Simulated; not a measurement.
# LaPtGe (I4_1md): equation of state, part 2 of 4

How stiff is LaPtGe (I4_1md)? Energies and pressures are computed at volumes on both sides of the relaxed cell and fitted.

DFT PBE, scalar-relativistic, plane waves, PAW.

## (3) Scaling the volume by 1.020

Input file input.yaml:

```yaml
crystal:
  lattice:
    - [-2.1649931523, 2.1649931523, 7.6265122286]
    - [2.1649931523, -2.1649931523, 7.6265122286]
    - [2.1649931523, 2.1649931523, -7.6265122286]
  atoms:
    - { symbol: La, position: [0.4996114584, 0.9996114584, 0.5] }
    - { symbol: La, position: [0.7496114584, 0.7496114584, 0.0] }
    - { symbol: Ge, position: [0.919276262, 0.419276262, 0.5] }
    - { symbol: Ge, position: [0.169276262, 0.169276262, 0.0] }
    - { symbol: Pt, position: [0.0851112796, 0.5851112796, 0.5] }
    - { symbol: Pt, position: [0.3351112796, 0.3351112796, 0.0] }
basis:
  ecutwfc: 420
  ecutrho_ratio: 4
kpoints:
  mp_grid: { grid: [14, 14, 14] }
hamiltonian:
  xc: pbe
scf:
  occupations: { method: gaussian, width: 0.05 }
output:
  forces: true
  stress: true
  eigenvalues: true
relax:
  f_tol: 0.01
  max_steps: 40
  cell: { stress_tol: 0.1, fix: [volume] }
```

On the command line:

```
$ dft run input.yaml --threads 4 --pin off --max-ram 10240MiB --backend cpu --events-out ev --progress --plain --runs-dir out
```

Output:

```text
Warning: RAYON_NUM_THREADS=4 ignored (pool sized by the plan → 4); use --threads N
basis.fft_grid_basis auto: the FFT boxes are laid along the combinations [[1, 0, 1], [0, 1, 1], [0, 0, 1]] of the cell's own vectors, 4.330, 4.330 and 8.218 Å long. The dense box has 30×30×60 points. Along the cell's own vectors, as sized, it would have 60×60×60, 4.00 times as many. Of the 8 symmetry operations that the crystal satisfies within crystal.symmetry.tolerance (time reversal apart; of a slab, those that keep its plane) the dense box along the cell's own vectors carries 8, and the one as laid loses 7 of those. basis.fft_grid_basis: typed keeps the cell's own vectors: state it where this run's energies or levels are differenced outside the engine with another run's, or held beside a run that keeps those vectors.
Engine: dft, aarch64-unknown-linux-gnu
Pseudopotentials: kind: paw
Pseudopotential: La, paw, valence charge 11, recommended cutoff 420 eV (normal), La.paw
Pseudopotential: Ge, paw, valence charge 14, recommended cutoff 420 eV (normal), Ge.paw
Pseudopotential: Pt, paw, valence charge 18, recommended cutoff 420 eV (normal), Pt.paw
Functional definition: PBE
  parameter kappa = 0.804
  parameter beta = 0.06672455060314922
  exchange = pbe_x(kappa = kappa, mu = beta*pi^2/3)
  correlation = pbe_c(beta = beta)
Crystal: 6 atoms, lattice volume = 142.988 Å³
Basis set: ecut = 420 eV, 2817 PW (Γ), FFT grids on a1+a3, a2+a3, a3, exchange–correlation on 60×60×120 points (8 copies of the dense FFT grid, shifted against one another)
Bands: 52, of which v1, the nominal top of the filled ones, is band 43 counted from 1 (42 counted from 0)
Symmetry: 8 space group operations
Space group: I41md (ITA 109), of the structure as read, at distance tolerance 5.2e-5 Å
k-points: 244 of 2744 (time reversal used)
Non-local potential: La, projectors of the file, l = 0: 3, l = 1: 2, l = 2: 2, l = 3: 3
Non-local potential: Ge, projectors of the file, l = 0: 2, l = 1: 2, l = 2: 3, l = 3: 1
Non-local potential: Pt, projectors of the file, l = 0: 3, l = 1: 2, l = 2: 2, l = 3: 1
PAW form: soft (Blöchl's): semilocal exchange-correlation on the pseudo side does not see the compensation charge
PAW one-centre angular grid: La, 590 points (default); XC on 64 Gauss nodes
PAW one-centre angular grid: Ge, 590 points (default); XC on 64 Gauss nodes
PAW one-centre angular grid: Pt, 590 points (default); XC on 64 Gauss nodes
Initial density: superposition of atomic densities (neutral atoms: chi_scale 0, normalization atom), corrected by the library's trained network
Initial wavefunctions: pseudopotential atomic-orbital guess
Functional: x = pbe(κ = 0.804, μ = 0.2195149727645171), c = pbe(β = 0.06672455060314922)
SCF iter   1: F=—  HF=-46142.728167 eV  |F-HF|=—  |Δ(HF+E_count)|=         —  Δρ=3.54e-3  dr2=2.52e-2  ethr=1.77e-3  ⟨swp⟩=6.3  Hψ=45520  notcnv=0  defer=2
preconditioner: auto → Kerker (q_TF=auto, 2.507 Å⁻¹)  [metal: Δε(μ)=0.010 eV  Ē_g=13.628 eV  σ=0.050 eV  W_gap=0.11  n_scr=34 (ndim 8)  ℏωp=25.2 eV  f_vac=0.000  D(μ)=4.59/eV (n_scr^D=32)]
SCF iter   2: F=—  HF=-46142.728086 eV  |F-HF|=—  |Δ(HF+E_count)|=   8.12e-5  Δρ=1.83e-3  dr2=6.32e-3  ethr=2.93e-5  ⟨swp⟩=2.7  Hψ=26283  notcnv=0  defer=90
SCF iter   3: F=—  HF=-46142.727647 eV  |F-HF|=—  |Δ(HF+E_count)|=   4.39e-4  Δρ=9.57e-4  dr2=2.54e-3  ethr=7.35e-6  ⟨swp⟩=1.4  Hψ=12324  notcnv=0  defer=90
SCF iter   4: F=—  HF=-46142.727226 eV  |F-HF|=—  |Δ(HF+E_count)|=   4.21e-4  Δρ=2.71e-4  dr2=1.49e-4  ethr=2.95e-6  ⟨swp⟩=2.0  Hψ=19600  notcnv=0  defer=90
SCF iter   5: F=—  HF=-46142.727211 eV  |F-HF|=—  |Δ(HF+E_count)|=   1.51e-5  Δρ=8.37e-5  dr2=1.67e-5  ethr=1.74e-7  ⟨swp⟩=2.3  Hψ=21447  notcnv=0  defer=90
SCF iter   6: F=—  HF=-46142.727220 eV  |F-HF|=—  |Δ(HF+E_count)|=   9.14e-6  Δρ=3.90e-5  dr2=2.40e-6  ethr=1.95e-8  ⟨swp⟩=2.0  Hψ=20592  notcnv=0  defer=269
SCF iter   7: F=—  HF=-46142.727218 eV  |F-HF|=—  |Δ(HF+E_count)|=   1.73e-6  Δρ=1.28e-5  dr2=1.60e-7  ethr=2.79e-9  ⟨swp⟩=2.5  Hψ=21753  notcnv=0  defer=410
SCF iter   8: F=-46142.727218 eV  HF=-46142.727218 eV  |F-HF|=6.42e-9  |Δ(HF+E_count)|=   6.07e-8  Δρ=3.32e-6  dr2=1.63e-8  ethr=1.16e-10  ⟨swp⟩=12.1  Hψ=59617  notcnv=0
SCF 1 converged in 8 iterations: F = -46142.727218 eV  dr2 = 1.63e-8
relax step   1: F+E_penalty+E_count = -46142.72721825 eV  Δ(F+E_penalty+E_count) = +0.000e0 eV  max|allowed force component| = 4.804e-3 eV/Å  Δτ_max = 0.0000 Å  P = -1.936 GPa  Ω = 142.988 Å³  fix = [volume]  reactions: volume -1.936 GPa  (8 SCF iters, dr2 threshold 1.00e-7 eV, accepted)
Initial density: handed on by an earlier stage of this run
Initial wavefunctions: those handed on with the density
iter 1 solved again at ethr=1.73e-7 eV; its pass at ethr=3.10e-3 eV (dr2=1.49e-4 eV) is discarded
SCF iter   1: F=—  HF=-46142.727550 eV  |F-HF|=—  |Δ(HF+E_count)|=         —  Δρ=2.72e-4  dr2=8.70e-5  ethr=1.73e-7  ⟨swp⟩=3.0  Hψ=74571  notcnv=0
preconditioner: auto → Kerker (q_TF=auto, 2.507 Å⁻¹)  [metal: Δε(μ)=0.012 eV  Ē_g=13.599 eV  σ=0.050 eV  W_gap=0.13  n_scr=34 (ndim 8)  ℏωp=25.2 eV  f_vac=0.000  D(μ)=4.76/eV (n_scr^D=32)]
SCF iter   2: F=—  HF=-46142.727542 eV  |F-HF|=—  |Δ(HF+E_count)|=   7.73e-6  Δρ=1.65e-4  dr2=3.90e-5  ethr=1.01e-7  ⟨swp⟩=1.0  Hψ=12688  notcnv=0
SCF iter   3: F=—  HF=-46142.727548 eV  |F-HF|=—  |Δ(HF+E_count)|=   6.28e-6  Δρ=3.00e-5  dr2=2.15e-6  ethr=4.54e-8  ⟨swp⟩=2.1  Hψ=18404  notcnv=0
SCF iter   4: F=—  HF=-46142.727548 eV  |F-HF|=—  |Δ(HF+E_count)|=   2.23e-7  Δρ=1.45e-5  dr2=4.58e-7  ethr=2.50e-9  ⟨swp⟩=2.0  Hψ=21022  notcnv=0
SCF iter   5: F=-46142.727548 eV  HF=-46142.727548 eV  |F-HF|=6.28e-9  |Δ(HF+E_count)|=   4.22e-8  Δρ=3.84e-6  dr2=2.81e-8  ethr=9.14e-11  ⟨swp⟩=6.7  Hψ=61279  notcnv=0
SCF 2 converged in 5 iterations: F = -46142.727548 eV  dr2 = 2.81e-8
relax step   2: F+E_penalty+E_count = -46142.72754782 eV  Δ(F+E_penalty+E_count) = -3.296e-4 eV  max|allowed force component| = 9.532e-3 eV/Å  Δτ_max = 0.0019 Å  P = -1.904 GPa  Ω = 142.988 Å³  energy of the carried Pulay correction = +4.089e-6 eV  fix = [volume]  reactions: volume -1.904 GPa  (5 SCF iters, dr2 threshold 7.86e-8 eV, accepted)
Initial wavefunctions: pseudopotential atomic-orbital guess (no wavefunctions were taken with the density)
iter 1 solved again at ethr=3.24e-7 eV; its pass at ethr=3.10e-3 eV (dr2=2.78e-4 eV) is discarded
SCF iter   1: F=—  HF=-46142.727524 eV  |F-HF|=—  |Δ(HF+E_count)|=         —  Δρ=5.01e-6  dr2=2.85e-8  ethr=3.24e-7  ⟨swp⟩=4.0  Hψ=85278  notcnv=0
eigensolver tolerance schedule: the retry pair's looser diagonalisation over-reported the residual by 9770.46 of it (diagonalisation noise at an unbounded share of the residual, at the tolerance the schedule requests for it); recorded, not acted on — ethr = c·dr2/N_el stays at c = 1.0e-1
preconditioner: auto → Kerker (q_TF=auto, 2.507 Å⁻¹)  [metal: Δε(μ)=0.012 eV  Ē_g=13.600 eV  σ=0.050 eV  W_gap=0.13  n_scr=34 (ndim 8)  ℏωp=25.2 eV  f_vac=0.000  D(μ)=4.76/eV (n_scr^D=32)]
SCF iter   2: F=—  HF=-46142.727544 eV  |F-HF|=—  |Δ(HF+E_count)|=   1.94e-5  Δρ=2.82e-6  dr2=1.28e-8  ethr=3.31e-11  ⟨swp⟩=3.5  Hψ=33356  notcnv=0
SCF iter   3: F=—  HF=-46142.727544 eV  |F-HF|=—  |Δ(HF+E_count)|=   2.98e-9  Δρ=1.09e-6  dr2=3.24e-9  ethr=1.49e-11  ⟨swp⟩=3.0  Hψ=22265  notcnv=0
SCF iter   4: F=—  HF=-46142.727544 eV  |F-HF|=—  |Δ(HF+E_count)|=  1.02e-10  Δρ=5.11e-7  dr2=5.63e-10  ethr=3.77e-12  ⟨swp⟩=2.0  Hψ=20759  notcnv=0
SCF iter   5: F=-46142.727544 eV  HF=-46142.727544 eV  |F-HF|=2.91e-11  |Δ(HF+E_count)|=  9.46e-11  Δρ=1.78e-7  dr2=6.22e-11  ethr=1.00e-12  ⟨swp⟩=8.2  Hψ=53848  notcnv=0
SCF 3 converged in 5 iterations: F = -46142.727544 eV  dr2 = 6.22e-11
relax step   3: F+E_penalty+E_count = -46142.72754357 eV  Δ(F+E_penalty+E_count) = +4.251e-6 eV  max|allowed force component| = 9.501e-3 eV/Å  Δτ_max = 0.0000 Å  P = -1.904 GPa  Ω = 142.988 Å³  fix = [volume]  reactions: volume -1.904 GPa  stress off target by 1.69e-2 GPa on what of the cell is left free  SCF on the basis re-selected at this cell (its energy is not comparable with the rows above)  (5 SCF iters)
basis re-selected at this cell: Δ(F+E_penalty+E_count) = +4.251e-6 eV, ΔP = +0.000 GPa vs the last step (what re-selecting the basis moved, of the pressure what is left beyond the Pulay correction that the steps carried, after the strain that the cell walked since its last selection, with what the two solves' SCF thresholds leave and, on support functions, any second-order correction that the steps lacked; it is no measure of the basis error at this ecutwfc). This SCF's stress stands 1.69e-2 GPa from its target on what of the cell is left free (relax.cell.stress_tol is 1.00e-1 GPa) and its largest allowed force component is 9.50e-3 eV/Å (relax.f_tol is 1.00e-2 eV/Å): within both
SCF converged after 5 iterations
Free energy (F): -46142.727544 eV
Harris-Foulkes:  -46142.727544 eV  (|F-HF|=2.91e-11)
Internal energy: -46142.721596 eV  (E = F + TS)
E sigma→0 (E₀):  -46142.724570 eV
Entropy (-TS):   -0.005947 eV (-0.991 meV/atom)
Fermi energy:    13.302194 eV
--- Per-component energies (eV) ---
  E_band       = -808.594658
  E_kinetic    = 1881.477824
  E_local      = -10311.077732  (includes V_loc(G=0)·N_el)
  E_nonlocal   = 1427.282578
  E_hartree    = 4279.505373
  E_xc         = -954.108648
  E_vxc        = -1030.896563  (∫ρ·V_xc dr)
  E_paw        = -33782.629278  (= ΣΔE_a)
  E_vpaw       = -1334.392268  (= ΣTr[D̂ρ^β])
  E_aug_tail   = 0.000991  (compensation charges beyond the density's cutoff)
  E_ewald      = -8683.172704
  E_smearing   = -0.005947  (= −TS)
  E_closure    = 0.000000  (closes the sum)
  Σ components = -46142.727544   (vs F -46142.727544, Δ=0.00e0)
--- Forces (eV/Å), atoms counted from 1 ---
  atom   1  La    -0.00000000    -0.00000000    -0.00802510
  atom   2  La    -0.00000000    -0.00000000    -0.00802510
  atom   3  Ge     0.00000000     0.00000000    -0.00147824
  atom   4  Ge    -0.00000000     0.00000000    -0.00147824
  atom   5  Pt     0.00000000     0.00000000     0.00949910
  atom   6  Pt     0.00000000     0.00000000     0.00949910
  max |Σ_I F_I| component: 8.48e-6 eV/Å
--- Stress (GPa, compression-positive) ---
       -1.895892       0.000000       0.000000
        0.000000      -1.895892      -0.000000
        0.000000      -0.000000      -1.921242
  P = ⅓ Tr σ = -1.9043 GPa (-19.043 kbar)
--- Band table (eV; the first three rows and the last of 244) ---
  k-point 0: bands = ["-85.0035", "-85.0035", "-39.2858", "-39.2847", "-39.2797", "-39.2797", "-39.1346", "-39.1346", "-19.3967", "-19.3746", "-10.7153", "-10.7132", "-10.7022", "-10.7017", "-10.6985", "-10.6985", "-10.6923", "-10.6889", "-10.6889", "-10.6858", "-3.3576", "-3.0297", "-3.0297", "-3.0020", "-2.9931", "-2.9931", "3.5016", "4.8581", "8.2265", "8.6751", "9.2659", "9.2659", "9.6613", "9.8193", "10.1185", "10.1185", "10.1466", "10.3197", "10.5632", "12.9788", "12.9788", "13.5741", "13.6688", "13.6688", "13.7321", "14.0872", "15.1460", "15.1460", "15.1622", "15.2506", "15.2785", "15.3547"]
  k-point 1: bands = ["-85.0035", "-85.0035", "-39.2858", "-39.2847", "-39.2797", "-39.2797", "-39.1346", "-39.1346", "-19.3950", "-19.3737", "-10.7151", "-10.7131", "-10.7023", "-10.7018", "-10.6986", "-10.6984", "-10.6922", "-10.6892", "-10.6891", "-10.6858", "-3.3472", "-3.0483", "-3.0413", "-3.0149", "-3.0052", "-2.9941", "3.5886", "4.8643", "8.2842", "8.7081", "9.1948", "9.2874", "9.6853", "9.8179", "10.0009", "10.1352", "10.2976", "10.3046", "10.5479", "12.6408", "12.9151", "13.3862", "13.4260", "13.6799", "14.1358", "14.2422", "15.1041", "15.1187", "15.1917", "15.2434", "15.2828", "15.3507"]
  k-point 2: bands = ["-85.0035", "-85.0035", "-39.2857", "-39.2847", "-39.2799", "-39.2799", "-39.1347", "-39.1347", "-19.3906", "-19.3713", "-10.7145", "-10.7126", "-10.7026", "-10.7020", "-10.6988", "-10.6982", "-10.6921", "-10.6900", "-10.6898", "-10.6858", "-3.3187", "-3.0930", "-3.0727", "-3.0574", "-3.0372", "-2.9923", "3.8185", "4.8803", "8.4073", "8.8022", "9.0523", "9.3777", "9.7311", "9.7535", "10.0273", "10.1514", "10.2830", "10.3367", "10.5936", "12.1762", "12.4733", "12.9886", "13.3092", "13.7620", "14.4937", "14.6065", "14.9777", "15.0928", "15.1800", "15.2147", "15.2903", "15.3501"]
  k-point 243: bands = ["-85.0035", "-85.0035", "-39.2852", "-39.2852", "-39.2797", "-39.2797", "-39.1346", "-39.1346", "-19.3856", "-19.3856", "-10.7145", "-10.7145", "-10.7019", "-10.7019", "-10.6984", "-10.6984", "-10.6890", "-10.6890", "-10.6888", "-10.6888", "-3.1873", "-3.1873", "-3.0418", "-3.0418", "-2.9806", "-2.9806", "4.1118", "4.1118", "8.4900", "8.4900", "9.1700", "9.1700", "9.8037", "9.8037", "10.2309", "10.2309", "10.2506", "10.2506", "11.6005", "11.6005", "12.9585", "12.9585", "13.7037", "13.7037", "14.1078", "14.1078", "15.1673", "15.1673", "15.2643", "15.2643", "15.2791", "15.2791"]
--- Relaxed structure (2 steps of the walk, 2 accepted, 1 SCFs on fresh bases) ---
  F+E_penalty+E_count = -46142.72754357 eV   max|allowed force component| = 9.501e-3 eV/Å   (the final SCF, on the basis selected at the relaxed cell)
  cell:  # Å, volume = 142.9878 Å³
    - [-2.1673641311864804, 2.1673641311864804, 7.609835373351105]
    - [2.1673641311864804, -2.1673641311864804, 7.609835373351105]
    - [2.1673641311864804, 2.1673641311864804, -7.609835373351105]
  atoms:
    - { symbol: La, position: [0.49953424943409236, 0.9995342494340925, 0.5000000000000001] }
    - { symbol: La, position: [0.7495342494340925, 0.7495342494340925, -9.337384224460272e-19] }
    - { symbol: Ge, position: [0.9192258523148009, 0.41922585231480075, 0.5000000000000001] }
    - { symbol: Ge, position: [0.16922585231480067, 0.16922585231480067, -2.3338493568487086e-19] }
    - { symbol: Pt, position: [0.08523889825110693, 0.5852388982511071, 0.5000000000000001] }
    - { symbol: Pt, position: [0.335238898251107, 0.335238898251107, -3.066482352856801e-19] }
```

Wall time 2.9 min (4 threads of Arm Neoverse V1, shared host); peak memory 1.5 GiB.

Step by step:

```tsv
step	energy from step 1 (meV/atom)	largest force component (eV/Å)	pressure (GPa)	volume (Å³/atom)
1	0.0	0.005	-1.94	23.831
2	-0.1	0.010	-1.90	23.831
3	-0.1	0.010	-1.90	23.831
```

Step 1 is the start. Step 3 repeats the geometry before it on a plane-wave basis chosen anew for the final cell, which leaves the energy as it was. The run keeps the 8 symmetry operations that it found, so it can't reach a distortion that breaks them.

Result: volume 23.831 Å³/atom, pressure -1.90 GPa, no gap.

(Continued in part 3 of 4.)
